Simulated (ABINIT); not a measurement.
Si2Ru:

```
Ru Si
1.0
     0.00000    2.84129    2.84129
     2.84129    0.00000    2.84129
     2.84129    2.84129    0.00000
Ru Si
1 2
Direct
  0.00000 0.00000 0.00000
  0.75000 0.75000 0.75000
  0.25000 0.25000 0.25000
```

The cell comes from a database or a generator and needn't be the stable form of this composition.

```yaml
Program: ABINIT 10.8.3 (patched build)
Task: single point
Functional: PBE
Potentials_or_basis: JTH PAW PBE v2.0
Cutoff: 408 eV
k_mesh: 8 × 8 × 8
Occupations: fermi-dirac, width 0.05 eV
Spin: no spin polarisation
```

On this cell: pressure -0.5 GPa; largest force zero by symmetry; band gap on the k mesh none (metal or under the smearing width).

The same run follows on a disturbed copy (atoms moved at random, drawn with an rms of 0.05 Å):

```
Ru Si
1.0
     0.00000    2.84129    2.84129
     2.84129    0.00000    2.84129
     2.84129    2.84129    0.00000
Ru Si
1 2
Cartesian
  -0.0352 0.0275 -0.0248
  4.2727 4.2489 4.2666
  1.4245 1.4844 1.4215
```

What changes?

The energy (extrapolated to zero smearing) moves by +6.9 meV/atom; pressure -0.1 GPa; largest force 0.358 eV/Å; band gap on the k mesh none (metal or under the smearing width).

Forces in eV/Å, atoms in the order of the input:
```
Ru   0.317 -0.012  0.166
Si  -0.182  0.270 -0.095
Si  -0.135 -0.258 -0.071
```

Stress tensor (GPa, compression positive):
```
-0.06  0.10 -2.70
 0.10 -0.16  0.24
-2.70  0.24 -0.03
```

Timing: of two timed runs behind this (PBE single point; inputs of 3 atoms), the shorter took 65 s of wall time and the longer 6.7 min, on one thread of Arm Neoverse V1. Launch command: `abinit run.abi > log 2>&1`. The hosts were shared with other jobs, which can slow a run.
